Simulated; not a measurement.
# BGe (quartet): one geometry, many settings at distance Ge1–B2 = 5.214 Å

Aim: run BGe (quartet) at one geometry under a spread of methods and options, and see what each costs and gives.

Computed with an electronic-structure code, Gaussian basis. Level: the settings change from run to run.

16 further runs of the same task are left out: 1 for a known fault of the program, 11 that didn't finish, 4 set aside as unsound or not needed.

### 1 The system

The geometry derives from a PBE0/def2-TZVP stationary point (not a proven minimum). One bond is set to the value named and the two fragments are kept rigid. No spin-orbit coupling is included. The filled d shell of Ge may be among the frozen orbitals whatever the setting's name suggests; the logs give the count.

2 atoms, charge 0, spin multiplicity 4.

Atoms are counted from 1 here; the program's logs count them from 0.

No contacts short enough for the rule that draws bonds.

### 2 MP2 on UHF/cc-pVDZ

Contents of in.yaml:

```yaml
crystal:
  periodic: [false, false, false]
  atoms:
    - {symbol: Ge, position_ang: [0.000000, 0.000000, 0.000000]}
    - {symbol: B, position_ang: [0.000000, 0.000000, 5.214000]}
basis:
  gaussian: {orbitals: cc-pVDZ}
magnetization: {spin_polarized: true, initial_magnetization: 3}
correlation: {method: mp2, electrons: valence}
```

Run with:

```console
> dft run in.yaml --threads 1 --pin off --events-out ev --progress --plain --max-ram 2393MiB
```

The program printed, cut to the lines that bear on the results:

```text
Functional definition: HF
  name "HF"
  cite "Fock, Z. Phys. 61, 126 (1930) doi:10.1007/BF01340294"
  parent pbe
[...]
462 factors; integrals over basis functions are off by at most 3.6e-4 eV
[...]
mean field -57139.07727793 eV, -2099.8223597062 hartree, gradient 5.9e-9 eV, S^2 3.766285; 23 other end points of the search recorded, 0 dependent functions left out
10 core orbitals not correlated: weight in the atoms' cores, before any rotation towards them, 1.000 or more for the frozen orbitals, at most 0.000 for the correlated occupied ones
reference -57139.07727793 eV, -2099.8223597062 hartree; 10, 7 occupied and 21, 24 virtual orbitals, 462 factors
second order -2.49727954 eV of doubles, -0.00000000 eV of singles
Total energy: -57141.57455747 eV, -2099.9141330367 hartree
```

Wall time 9 s (1 thread of Arm Neoverse N1, shared host).

From the report: ⟨S²⟩ of the determinant 3.766 (pure quartet: 3.75).

### 3 BCCD(T) on ROHF/cc-pVDZ

Contents of in.yaml:

```yaml
crystal:
  periodic: [false, false, false]
  atoms:
    - {symbol: Ge, position_ang: [0.000000, 0.000000, 0.000000]}
    - {symbol: B, position_ang: [0.000000, 0.000000, 5.214000]}
basis:
  gaussian: {orbitals: cc-pVDZ}
magnetization: {spin_polarized: false, initial_magnetization: 3}
correlation: {method: bccd_t, electrons: outside_noble_gas}
scf: {lower_state_search: full}
```

The command is unchanged.

The program printed, cut to the lines that bear on the results:

```text
Functional definition: HF
  name "HF"
  cite "Fock, Z. Phys. 61, 126 (1930) doi:10.1007/BF01340294"
  parent pbe
[...]
462 factors; integrals over basis functions are off by at most 3.6e-4 eV
[...]
mean field -57138.89324274 eV, -2099.8155965377 hartree, gradient 7.3e-6 eV, S^2 3.750000; 31 other end points of the search recorded, 0 dependent functions left out
[...]
determinant -57138.89324274 eV, -2099.8155965377 hartree, with singles and doubles -57142.19342157 eV, -2099.9368758729 hartree
determinant -57138.88114993 eV, -2099.8151521351 hartree, with singles and doubles -57142.18215035 eV, -2099.9364616633 hartree
determinant -57138.87678711 eV, -2099.8149918044 hartree, with singles and doubles -57142.17819173 eV, -2099.9363161867 hartree
determinant -57138.86499228 eV, -2099.8145583527 hartree, with singles and doubles -57142.16675491 eV, -2099.9358958913 hartree
[...]
determinant -57138.87678711 eV, -2099.8149918044 hartree, with singles and doubles -57142.17836601 eV, -2099.9363225912 hartree
determinant -57138.86499228 eV, -2099.8145583527 hartree, with singles and doubles -57142.16742506 eV, -2099.9359205187 hartree
determinant -57138.85903964 eV, -2099.8143395972 hartree, with singles and doubles -57142.16253206 eV, -2099.9357407044 hartree
15 core orbitals not correlated: weight in the atoms' cores, before any rotation towards them, 1.000 or more for the frozen orbitals, at most 0.000 for the correlated occupied ones
reference -57138.89324274 eV, -2099.8155965377 hartree; 5, 2 occupied and 21, 24 virtual orbitals, 462 factors
second order -2.14472588 eV of doubles, -0.11228023 eV of singles
cycle   1  -3.30404105 eV  change   -4.1e-3 eV  update   1.4e-3
[...]
cycle   8  -3.30228024 eV  change   -2.8e-6 eV  update   3.4e-6
perturbative correction -0.04347871 eV, -0.0015978129 hartree
Total energy: -57142.23900169 eV, -2099.9385509113 hartree
```

Run time: 23 s. Hardware: 1 thread of Arm Neoverse N1, shared host.

From the report: correlation -3.3458 eV; largest double amplitude 0.12.

### 4 CCSD(T) on UHF/cc-pVDZ

Contents of in.yaml:

```yaml
crystal:
  periodic: [false, false, false]
  atoms:
    - {symbol: Ge, position_ang: [0.000000, 0.000000, 0.000000]}
    - {symbol: B, position_ang: [0.000000, 0.000000, 5.214000]}
basis:
  gaussian: {orbitals: cc-pVDZ}
magnetization: {spin_polarized: true, initial_magnetization: 3}
correlation: {method: ccsd_t, electrons: outside_noble_gas}
accuracy: high
output: {forces: true}
```

Same command.

The program printed, cut to the lines that bear on the results:

```text
Functional definition: HF
  name "HF"
  cite "Fock, Z. Phys. 61, 126 (1930) doi:10.1007/BF01340294"
  parent pbe
[...]
703 factors; integrals over basis functions are off by at most 4.4e-9 eV
[...]
mean field -57139.07731262 eV, -2099.8223609810 hartree, gradient 3.7e-8 eV, S^2 3.766284; 43 other end points of the search recorded, 0 dependent functions left out
determinant -57139.07731262 eV, -2099.8223609810 hartree, with singles and doubles -57142.20726133 eV, -2099.9373844747 hartree
determinant -57139.06568451 eV, -2099.8219336561 hartree, with singles and doubles -57142.19598089 eV, -2099.9369699262 hartree
determinant -57139.06567062 eV, -2099.8219331456 hartree, with singles and doubles -57142.19596776 eV, -2099.9369694438 hartree
determinant -57139.06146041 eV, -2099.8217784230 hartree, with singles and doubles -57142.19204252 eV, -2099.9368251939 hartree
[...]
determinant -57139.04423663 eV, -2099.8211454610 hartree, with singles and doubles -57142.17651043 eV, -2099.9362543999 hartree
15 core orbitals not correlated: weight in the atoms' cores, before any rotation towards them, 1.000 or more for the frozen orbitals, at most 0.000 for the correlated occupied ones
reference -57139.07731262 eV, -2099.8223609810 hartree; 5, 2 occupied and 21, 24 virtual orbitals, 703 factors
second order -2.09006617 eV of doubles, -0.00000000 eV of singles
cycle   1  -3.12974418 eV  change    8.6e-7 eV  update   3.6e-6
[...]
cycle  18  -3.12974475 eV  change   3.0e-10 eV  update  3.1e-10
perturbative correction -0.04174414 eV, -0.0015340690 hartree
[...]
Total energy: -57142.24880151 eV, -2099.9389110481 hartree
Atom 0 at     0.000000     0.000000     0.000000 Å, force    -0.000000     0.000000     0.027808 eV/Å
Atom 1 at     0.000000     0.000000     5.214000 Å, force     0.000000    -0.000000    -0.027808 eV/Å
Dipole moment:    -0.000000     0.000000     0.026586 e Å
```

Run time: 47 s. Hardware: 1 thread of Arm Neoverse N1, shared host.

From the report: ⟨S²⟩ of the determinant 3.766 (pure quartet: 3.75); correlation -3.1715 eV; T1 0.009; largest double amplitude 0.13.

### 5 NEVPT2(3,7)/def2-SVP

Contents of in.yaml:

```yaml
crystal:
  periodic: [false, false, false]
  atoms:
    - {symbol: Ge, position_ang: [0.000000, 0.000000, 0.000000]}
    - {symbol: B, position_ang: [0.000000, 0.000000, 5.214000]}
basis:
  gaussian: {orbitals: def2-SVP, fitting: {mean_field: def2-universal-jkfit}}
magnetization: {spin_polarized: false, initial_magnetization: 3}
correlation: {method: sc_nevpt2, electrons: outside_noble_gas, active_space: {window: {electrons: 3, orbitals: 7}}}
accuracy: high
```

Launched as before.

The program printed, cut to the lines that bear on the results:

```text
Functional definition: HF
  name "HF"
  cite "Fock, Z. Phys. 61, 126 (1930) doi:10.1007/BF01340294"
  parent pbe
[...]
341 factors; integrals over basis functions are off by at most 3.8e-2 eV
[...]
mean field -57131.74262377 eV, -2099.5528161374 hartree, gradient 1.9e-8 eV, S^2 3.750000; 23 other end points of the search recorded, 0 dependent functions left out
reference -57131.74262377 eV, -2099.5528161374 hartree; 20, 17 occupied and 26, 29 virtual orbitals, 341 factors
state -57131.83437897 eV, -2099.5561880790 hartree
state -57131.83437897 eV, -2099.5561880790 hartree; corrected -57134.03743534 eV, -2099.6371489071 hartree
state -57131.75072256 eV, -2099.5531137626 hartree
state -57131.75072256 eV, -2099.5531137626 hartree; corrected -57134.03924829 eV, -2099.6372155318 hartree
state -57131.75072256 eV, -2099.5531137626 hartree; corrected -57134.03924829 eV, -2099.6372155318 hartree
WARN: 1 active orbitals are nearly empty or full. The corrections depend on them more than the energy does, and are more stable in an active space without them
WARN: the results are in doubt because another end's mean lies 0.084 eV lower, and its corrected mean 0.002 eV higher
Total energy: -57134.03924829 eV, -2099.6372155318 hartree
In doubt: another end's mean lies 0.084 eV lower, and its corrected mean 0.002 eV higher
```

It took 56 s on 1 thread of Arm Neoverse N1, shared host.

From the report: 20 determinants; active occupations 0.86, 0.86, 0.72, 0.28, 0.14, 0.14, 0.00. Mind the lines of doubt at the end of the log.

### 6 CASSCF(3,9)/cc-pVDZ

Contents of in.yaml:

```yaml
crystal:
  periodic: [false, false, false]
  atoms:
    - {symbol: Ge, position_ang: [0.000000, 0.000000, 0.000000]}
    - {symbol: B, position_ang: [0.000000, 0.000000, 5.214000]}
basis:
  gaussian: {orbitals: cc-pVDZ}
magnetization: {spin_polarized: false, initial_magnetization: 3}
hamiltonian: {pseudopotentials: {relativity: none}}
correlation: {active_space: {window: {electrons: 3, orbitals: 9}, states: [{multiplicity: 4, weights: [0.5, 1, 1]}]}}
```

Same command.

The program printed, cut to the lines that bear on the results:

```text
Functional definition: HF
  name "HF"
  cite "Fock, Z. Phys. 61, 126 (1930) doi:10.1007/BF01340294"
  parent pbe
[...]
725 factors; integrals over basis functions are off by at most 1.1e-7 eV
[...]
mean field -57138.89327839 eV, -2099.8155978479 hartree, gradient 8.0e-6 eV, S^2 3.750000; 25 other end points of the search recorded, 0 dependent functions left out
reference -57138.89327839 eV, -2099.8155978479 hartree; 20, 17 occupied and 21, 24 virtual orbitals, 725 factors
state -57139.00320479 eV, -2099.8196375686 hartree
state -57138.99981440 eV, -2099.8195129741 hartree
state -57138.98798857 eV, -2099.8190783829 hartree
Total energy: -57138.99576215 eV, -2099.8193640565 hartree
```

Wall time 77 s (1 thread of Arm Neoverse N1, shared host).

From the report: 84 determinants; active occupations (of the averaged states) 1.00, 0.80, 0.60, 0.60, 0.00, 0.00, 0.00, 0.00, 0.00.

### 7 CCSD(T) on UHF/STO-3G

Contents of in.yaml:

```yaml
crystal:
  periodic: [false, false, false]
  atoms:
    - {symbol: Ge, position_ang: [0.000000, 0.000000, 0.000000]}
    - {symbol: B, position_ang: [0.000000, 0.000000, 5.214000]}
basis:
  gaussian: {orbitals: STO-3G}
magnetization: {spin_polarized: true, initial_magnetization: 3}
correlation: {method: ccsd_t, electrons: outside_noble_gas}
```

Same command.

The program printed, cut to the lines that bear on the results:

```text
Functional definition: HF
  name "HF"
  cite "Fock, Z. Phys. 61, 126 (1930) doi:10.1007/BF01340294"
  parent pbe
[...]
226 factors; integrals over basis functions are off by at most 9.5e-6 eV
[...]
mean field -56484.99981308 eV, -2075.7854562227 hartree, gradient 1.3e-6 eV, S^2 3.750003; 34 other end points of the search recorded, 0 dependent functions left out
determinant -56484.99981308 eV, -2075.7854562227 hartree, with singles and doubles -56486.44782952 eV, -2075.8386698454 hartree
determinant -56484.99633298 eV, -2075.7853283313 hartree, with singles and doubles -56486.44316907 eV, -2075.8384985771 hartree
determinant -56484.99497153 eV, -2075.7852782989 hartree, with singles and doubles -56486.44227685 eV, -2075.8384657886 hartree
determinant -56484.99155378 eV, -2075.7851526991 hartree, with singles and doubles -56486.44285956 eV, -2075.8384872028 hartree
[...]
determinant -56484.99633298 eV, -2075.7853283313 hartree, with singles and doubles -56486.44255750 eV, -2075.8384761021 hartree
determinant -56484.99497153 eV, -2075.7852782989 hartree, with singles and doubles -56486.44132105 eV, -2075.8384306634 hartree
determinant -56484.99155378 eV, -2075.7851526991 hartree, with singles and doubles -56486.43830475 eV, -2075.8383198166 hartree
determinant -56484.99138865 eV, -2075.7851466306 hartree, with singles and doubles -56486.43805034 eV, -2075.8383104673 hartree
15 core orbitals not correlated, not the lowest: weight in the atoms' cores, before any rotation towards them, 0.996 or more for the frozen orbitals, at most 0.004 for the correlated occupied ones
reference -56484.99981308 eV, -2075.7854562227 hartree; 5, 2 occupied and 3, 6 virtual orbitals, 226 factors
second order -0.70593766 eV of doubles, -0.00000000 eV of singles
cycle   1  -1.44592651 eV  change   -4.7e-7 eV  update   3.4e-6
perturbative correction -0.00001896 eV, -0.0000006966 hartree
Total energy: -56486.44575854 eV, -2075.8385937383 hartree
```

Run time: 7 s. Hardware: 1 thread of Arm Neoverse N1, shared host.

From the report: ⟨S²⟩ of the determinant 3.750 (pure quartet: 3.75); correlation -1.4459 eV; T1 0.000; largest double amplitude 0.18.

### 8 CCSDT(Q)/B/cc-pVDZ

Contents of in.yaml:

```yaml
crystal:
  periodic: [false, false, false]
  atoms:
    - {symbol: Ge, position_ang: [0.000000, 0.000000, 0.000000]}
    - {symbol: B, position_ang: [0.000000, 0.000000, 5.214000]}
basis:
  gaussian: {orbitals: cc-pVDZ}
magnetization: {spin_polarized: true, initial_magnetization: 3}
hamiltonian: {xc: {name: PBE}}
correlation: {method: ccsdt_q_b, electrons: outside_noble_gas}
accuracy: high
output: {forces: true}
```

Same command.

The program printed, cut to the lines that bear on the results:

```text
Functional definition: PBE
  name "PBE"
  cite "Perdew, Burke & Ernzerhof, Phys. Rev. Lett. 77, 3865 (1996) doi:10.1103/PhysRevLett.77.3865"
  parent pbe
[...]
703 factors; integrals over basis functions are off by at most 4.4e-9 eV
[...]
mean field -57176.10258582 eV, -2101.1830146745 hartree, gradient 8.5e-8 eV, S^2 3.753755; 5 other end points of the search recorded, 0 dependent functions left out
15 core orbitals not correlated: weight in the atoms' cores, before any rotation towards them, 0.999 or more for the frozen orbitals, at most 0.000 for the correlated occupied ones
reference -57138.20025232 eV, -2099.7901296095 hartree; 5, 2 occupied and 21, 24 virtual orbitals, 703 factors
second order -2.25538922 eV of doubles, -0.40208878 eV of singles
cycle   1  -3.28552189 eV  change   -6.2e-1 eV  update   9.1e-2
[...]
cycle  46  -3.79438132 eV  change  -3.4e-10 eV  update  5.0e-10
perturbative correction -0.00146546 eV, -0.0000538548 hartree
[...]
Total energy: -57141.99609910 eV, -2099.9296244059 hartree
Atom 0 at     0.000000     0.000000     0.000000 Å, force     0.000000    -0.000000     0.031816 eV/Å
Atom 1 at     0.000000     0.000000     5.214000 Å, force    -0.000000     0.000000    -0.031816 eV/Å
Dipole moment:    -0.000000     0.000000     0.011257 e Å
```

Run time: 1.8 min. Hardware: 1 thread of Arm Neoverse N1, shared host; peak memory 0.42 GiB.

From the report: ⟨S²⟩ of the determinant 3.754 (pure quartet: 3.75); correlation -3.7958 eV; T1 0.071; largest double amplitude 0.13. The orbitals are Kohn-Sham ones, so correlation energy and T1 don't compare with those on Hartree-Fock orbitals.

### 9 NEVPT4(SD)(7,6)/6-31G

Contents of in.yaml:

```yaml
crystal:
  periodic: [false, false, false]
  atoms:
    - {symbol: Ge, position_ang: [0.000000, 0.000000, 0.000000]}
    - {symbol: B, position_ang: [0.000000, 0.000000, 5.214000]}
basis:
  gaussian: {orbitals: 6-31G}
magnetization: {spin_polarized: false, initial_magnetization: 3}
correlation: {method: fic_nevpt4_sd, electrons: valence, active_space: {window: {electrons: 7, orbitals: 6}, states: [{multiplicity: 4, weights: [0.5, 1]}, {multiplicity: 6, weights: [1]}]}}
accuracy: high
```

Same command.

The program printed, cut to the lines that bear on the results:

```text
Functional definition: HF
  name "HF"
  cite "Fock, Z. Phys. 61, 126 (1930) doi:10.1007/BF01340294"
  parent pbe
[...]
566 factors; integrals over basis functions are off by at most 3.9e-9 eV
[...]
mean field -57130.55799524 eV, -2099.5092818421 hartree, gradient 2.3e-8 eV, S^2 3.750000; 26 other end points of the search recorded, 0 dependent functions left out
reference -57130.55799524 eV, -2099.5092818421 hartree; 20, 17 occupied and 18, 21 virtual orbitals, 566 factors
state -57131.02061316 eV, -2099.5262827369 hartree
state -57130.99930900 eV, -2099.5254998235 hartree
state -57131.02061316 eV, -2099.5262827369 hartree; corrected -57136.06456357 eV, -2099.7116444955 hartree
state -57130.99930900 eV, -2099.5254998235 hartree; corrected -57136.02867338 eV, -2099.7103255553 hartree
state -57128.43143900 eV, -2099.4311323415 hartree
state -57128.43143900 eV, -2099.4311323415 hartree; corrected -57133.06441529 eV, -2099.6013910799 hartree
state -57130.76609157 eV, -2099.5169292409 hartree
state -57130.76413357 eV, -2099.5168572858 hartree
state -57130.76609157 eV, -2099.5169292409 hartree; corrected -57136.01013078 eV, -2099.7096441274 hartree
state -57130.76413357 eV, -2099.5168572858 hartree; corrected -57135.97328847 eV, -2099.7082901975 hartree
state -57127.41930536 eV, -2099.3939371163 hartree
state -57127.41930536 eV, -2099.3939371163 hartree; corrected -57132.27063583 eV, -2099.5722202228 hartree
state -57131.02061316 eV, -2099.5262827369 hartree; corrected -57136.06456357 eV, -2099.7116444955 hartree
state -57130.99930900 eV, -2099.5254998235 hartree; corrected -57136.02867338 eV, -2099.7103255553 hartree
state -57128.43143900 eV, -2099.4311323415 hartree; corrected -57133.06441529 eV, -2099.6013910799 hartree
[...]
Total energy: -57134.85014818 eV, -2099.6670155532 hartree
```

Run time: 26 s. Hardware: 1 thread of Arm Neoverse N1, shared host.

From the report: 45 determinants; active occupations (of the averaged states) 2.00, 1.56, 1.00, 1.00, 0.81, 0.63.

### 10 All runs side by side

Where basis and cores are those of an earlier FCI/cc-pVDZ run (-57142.2660 eV), and the state is the same kind, the miss against it is given. † marks a result that the program doubts.

| level | correlated | functions | energy (eV) | from FCI (meV) | time |
| --- | --- | --- | --- | --- | --- |
| MP2 on UHF/cc-pVDZ | valence | 41 | -57141.5746 |  | 9 s |
| BCCD(T) on ROHF/cc-pVDZ | outside noble gas | 41 | -57142.2390 | 27.0 | 23 s |
| CCSD(T) on UHF/cc-pVDZ | outside noble gas | 41 | -57142.2488 | 17.2 | 47 s |
| NEVPT2(3,7)/def2-SVP † | outside noble gas | 46 | -57134.0392 |  | 56 s |
| CASSCF(3,9)/cc-pVDZ (mean of several states) |  | 41 | -57138.9958 |  | 77 s |
| CCSD(T) on UHF/STO-3G | outside noble gas | 23 | -56486.4458 |  | 7 s |
| CCSDT(Q)/B/cc-pVDZ (on PBE orbitals) | outside noble gas | 41 | -57141.9961 | 269.9 | 1.8 min |
| NEVPT4(SD)(7,6)/6-31G (mean of several states) | valence | 38 | -57134.8501 |  | 26 s |

### 11 Summary of results

```
quantity                                          value
    runs                                              8
quickest                     CCSD(T) on UHF/STO-3G, 7 s
 slowest  CCSDT(Q)/B/cc-pVDZ (on PBE orbitals), 1.8 min
```

In words: Total energies in different bases, with other cores or another treatment of relativity can't be set against each other. CCSDT(Q)/B/cc-pVDZ (on PBE orbitals) took 15 times as long as CCSD(T) on UHF/STO-3G; the jobs differ in more than the method. Among the correlated runs with a miss given, it spans +17 to +270 meV. Cores frozen from Kohn-Sham orbitals shift the total energy.
